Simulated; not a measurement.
**Molecular dynamics of Li4H3BrO3**

input.yaml

```yaml
crystal:
  lattice:
    - [5.540693, 0.0, 0.0]
    - [0.0, 7.730563, 0.0]
    - [-0.464701, 0.0, 6.608364]
  atoms:
    - { symbol: Li, position: [0.96150204, 0.71648144, 0.05500236] }
    - { symbol: Li, position: [0.65323466, 0.44108841, 0.84984818] }
    - { symbol: Li, position: [0.61670104, -0.0029415, 0.8618263] }
    - { symbol: Li, position: [0.63751153, 0.75657357, 0.29232768] }
    - { symbol: Li, position: [0.37263376, 0.21054374, 0.70159106] }
    - { symbol: Li, position: [0.38200345, 0.97934306, 0.14256549] }
    - { symbol: Li, position: [0.38613807, 0.52529144, 0.15392266] }
    - { symbol: Li, position: [0.04848251, 0.20802003, 0.95561433] }
    - { symbol: H, position: [0.85203846, 0.46690202, 0.19025734] }
    - { symbol: H, position: [0.85926833, 0.016613, 0.24087731] }
    - { symbol: H, position: [0.84214472, 0.19857812, 0.65999607] }
    - { symbol: H, position: [0.23973079, 0.72946374, 0.35384692] }
    - { symbol: H, position: [0.15992123, 0.95267877, 0.81853143] }
    - { symbol: H, position: [0.21010481, 0.5066291, 0.8109176] }
    - { symbol: Br, position: [0.82555549, 0.75083098, 0.63159363] }
    - { symbol: Br, position: [0.15823289, 0.2832736, 0.36057306] }
    - { symbol: O, position: [0.73833618, 0.94760107, 0.15017375] }
    - { symbol: O, position: [0.74317314, 0.55623013, 0.11335858] }
    - { symbol: O, position: [0.73011947, 0.21301913, 0.78091026] }
    - { symbol: O, position: [0.29284568, 0.74665537, 0.22212193] }
    - { symbol: O, position: [0.2772433, 0.4072005, 0.8903464] }
    - { symbol: O, position: [0.26371647, 0.03893433, 0.87201373] }
basis:
  ecutwfc: 420.0
kpoints:
  mp_grid: { grid: [2, 1, 2] }
hamiltonian:
  xc: pbe
scf:
  occupations: { method: fermi_dirac, width: 0.05 }
  lower_state_search: "off"
md:
  timestep: 0.5
  n_steps: 240
  ensemble: nvt_nose_hoover
  temperature: 800.0
  initial_velocities: maxwell_boltzmann
  seed: 966240
  nose_hoover: { tau: 200.0, chain_length: 3 }
```

Run as:

```bash
$ dft run input.yaml --threads 1 --pin off --max-ram 3072MiB --backend cpu --events-out ev --progress --plain --runs-dir out
```

It goes on from the last frame of an earlier run, with new velocities.

Output, in part (step lines):

```
md step     0: t =     0.00 fs  T =   800.0 K  F+E_penalty+E_count = -10722.37501807 eV  E_kin = 2.171568 eV  conserved = -10720.20345009 eV  (8 SCF iters)
md step     1: t =     0.50 fs  T =   769.9 K  F+E_penalty+E_count = -10722.29107872 eV  E_kin = 2.089798 eV  conserved = -10720.20128054 eV  (7 SCF iters)
md step     2: t =     1.00 fs  T =   747.8 K  F+E_penalty+E_count = -10722.23007293 eV  E_kin = 2.029924 eV  conserved = -10720.20015057 eV  (7 SCF iters)
md step     3: t =     1.50 fs  T =   739.9 K  F+E_penalty+E_count = -10722.20878521 eV  E_kin = 2.008514 eV  conserved = -10720.20027524 eV  (7 SCF iters)
md step     4: t =     2.00 fs  T =   745.7 K  F+E_penalty+E_count = -10722.22543122 eV  E_kin = 2.024205 eV  conserved = -10720.20123491 eV  (7 SCF iters)
md step     5: t =     2.50 fs  T =   760.1 K  F+E_penalty+E_count = -10722.26553612 eV  E_kin = 2.063139 eV  conserved = -10720.20241172 eV  (5 SCF iters)
md step     6: t =     3.00 fs  T =   776.5 K  F+E_penalty+E_count = -10722.31123284 eV  E_kin = 2.107886 eV  conserved = -10720.20336924 eV  (4 SCF iters)
md step     7: t =     3.50 fs  T =   790.0 K  F+E_penalty+E_count = -10722.34828969 eV  E_kin = 2.144388 eV  conserved = -10720.20393273 eV  (4 SCF iters)
[... lines left out ...]
md step   240: t =   120.00 fs  T =   617.9 K  F+E_penalty+E_count = -10721.72994463 eV  E_kin = 1.677324 eV  conserved = -10720.20294727 eV  (8 SCF iters)
```

The steps, from the saved trajectory:

| time (fs) | T (K) | potential energy less start (eV) | conserved less start (meV/atom) |
| --- | --- | --- | --- |
| 0.0 | 800 | 0.000 | 0.00 |
| 4.0 | 798 | 0.006 | -0.03 |
| 8.0 | 748 | 0.139 | -0.12 |
| 12.0 | 630 | 0.463 | 0.04 |
| 16.0 | 577 | 0.608 | 0.09 |
| 20.0 | 519 | 0.767 | 0.11 |
| 24.0 | 556 | 0.664 | -0.07 |
| 28.0 | 560 | 0.655 | -0.06 |
| 32.0 | 550 | 0.687 | 0.08 |
| 36.0 | 570 | 0.634 | 0.08 |
| 40.0 | 581 | 0.605 | 0.02 |
| 44.0 | 635 | 0.458 | -0.12 |
| 48.0 | 585 | 0.602 | 0.04 |
| 52.0 | 582 | 0.613 | 0.01 |
| 56.0 | 543 | 0.722 | -0.03 |
| 60.0 | 515 | 0.806 | 0.07 |
| 64.0 | 506 | 0.834 | 0.11 |
| 68.0 | 490 | 0.880 | -0.03 |
| 72.0 | 523 | 0.790 | -0.22 |
| 76.0 | 462 | 0.967 | 0.03 |
| 80.0 | 455 | 0.994 | 0.12 |
| 84.0 | 457 | 0.994 | 0.07 |
| 88.0 | 488 | 0.916 | 0.09 |
| 92.0 | 526 | 0.823 | 0.09 |
| 96.0 | 536 | 0.799 | -0.04 |
| 100.0 | 573 | 0.703 | -0.26 |
| 104.0 | 554 | 0.769 | -0.02 |
| 108.0 | 559 | 0.772 | 0.24 |
| 112.0 | 599 | 0.674 | 0.16 |
| 116.0 | 625 | 0.612 | 0.01 |
| 120.0 | 618 | 0.645 | 0.02 |

The run went to its last step. The conserved energy stayed within 0.31 meV per atom of its start (net change 0.023 meV per atom), so the integration is sound. The mean temperature of the second half is 34 % below the set value. A run of 0.12 ps of so small a system gives no equilibrium averages. Limits of this set-up: coarse k mesh.

Mean squared displacements from the first frame to the last, about the centre of mass: Li 0.23 Å², H 0.27 Å², Br 0.18 Å², O 0.25 Å².

Last frame:

```xyz
22
Lattice="5.5407 0.0000 0.0000 0.0000 7.7306 0.0000 -0.4647 0.0000 6.6084" Properties=species:S:1:pos:R:3
Li 5.407 5.805 0.437
Li 3.466 3.716 5.378
Li 2.958 0.034 5.349
Li 3.638 6.056 1.827
Li 1.676 2.162 4.584
Li 2.017 7.901 0.971
Li 2.375 4.434 0.730
Li -0.817 1.268 6.511
H 4.646 3.986 1.573
H 4.429 0.232 1.498
H 4.173 1.738 4.071
H 1.036 5.822 2.369
H 0.613 7.549 5.286
H 1.241 4.580 4.709
Br 4.453 5.751 4.301
Br 0.400 1.734 2.508
O 4.047 7.430 0.754
O 4.247 4.490 0.949
O 3.577 1.857 4.873
O 1.539 5.844 1.509
O 1.594 3.978 5.453
O 1.101 0.578 5.586
```

Run time: 11 min on 1 thread of AMD EPYC 7R43 64-Core Processor (Zen 3), on a shared host, peak memory 0.6 GiB.
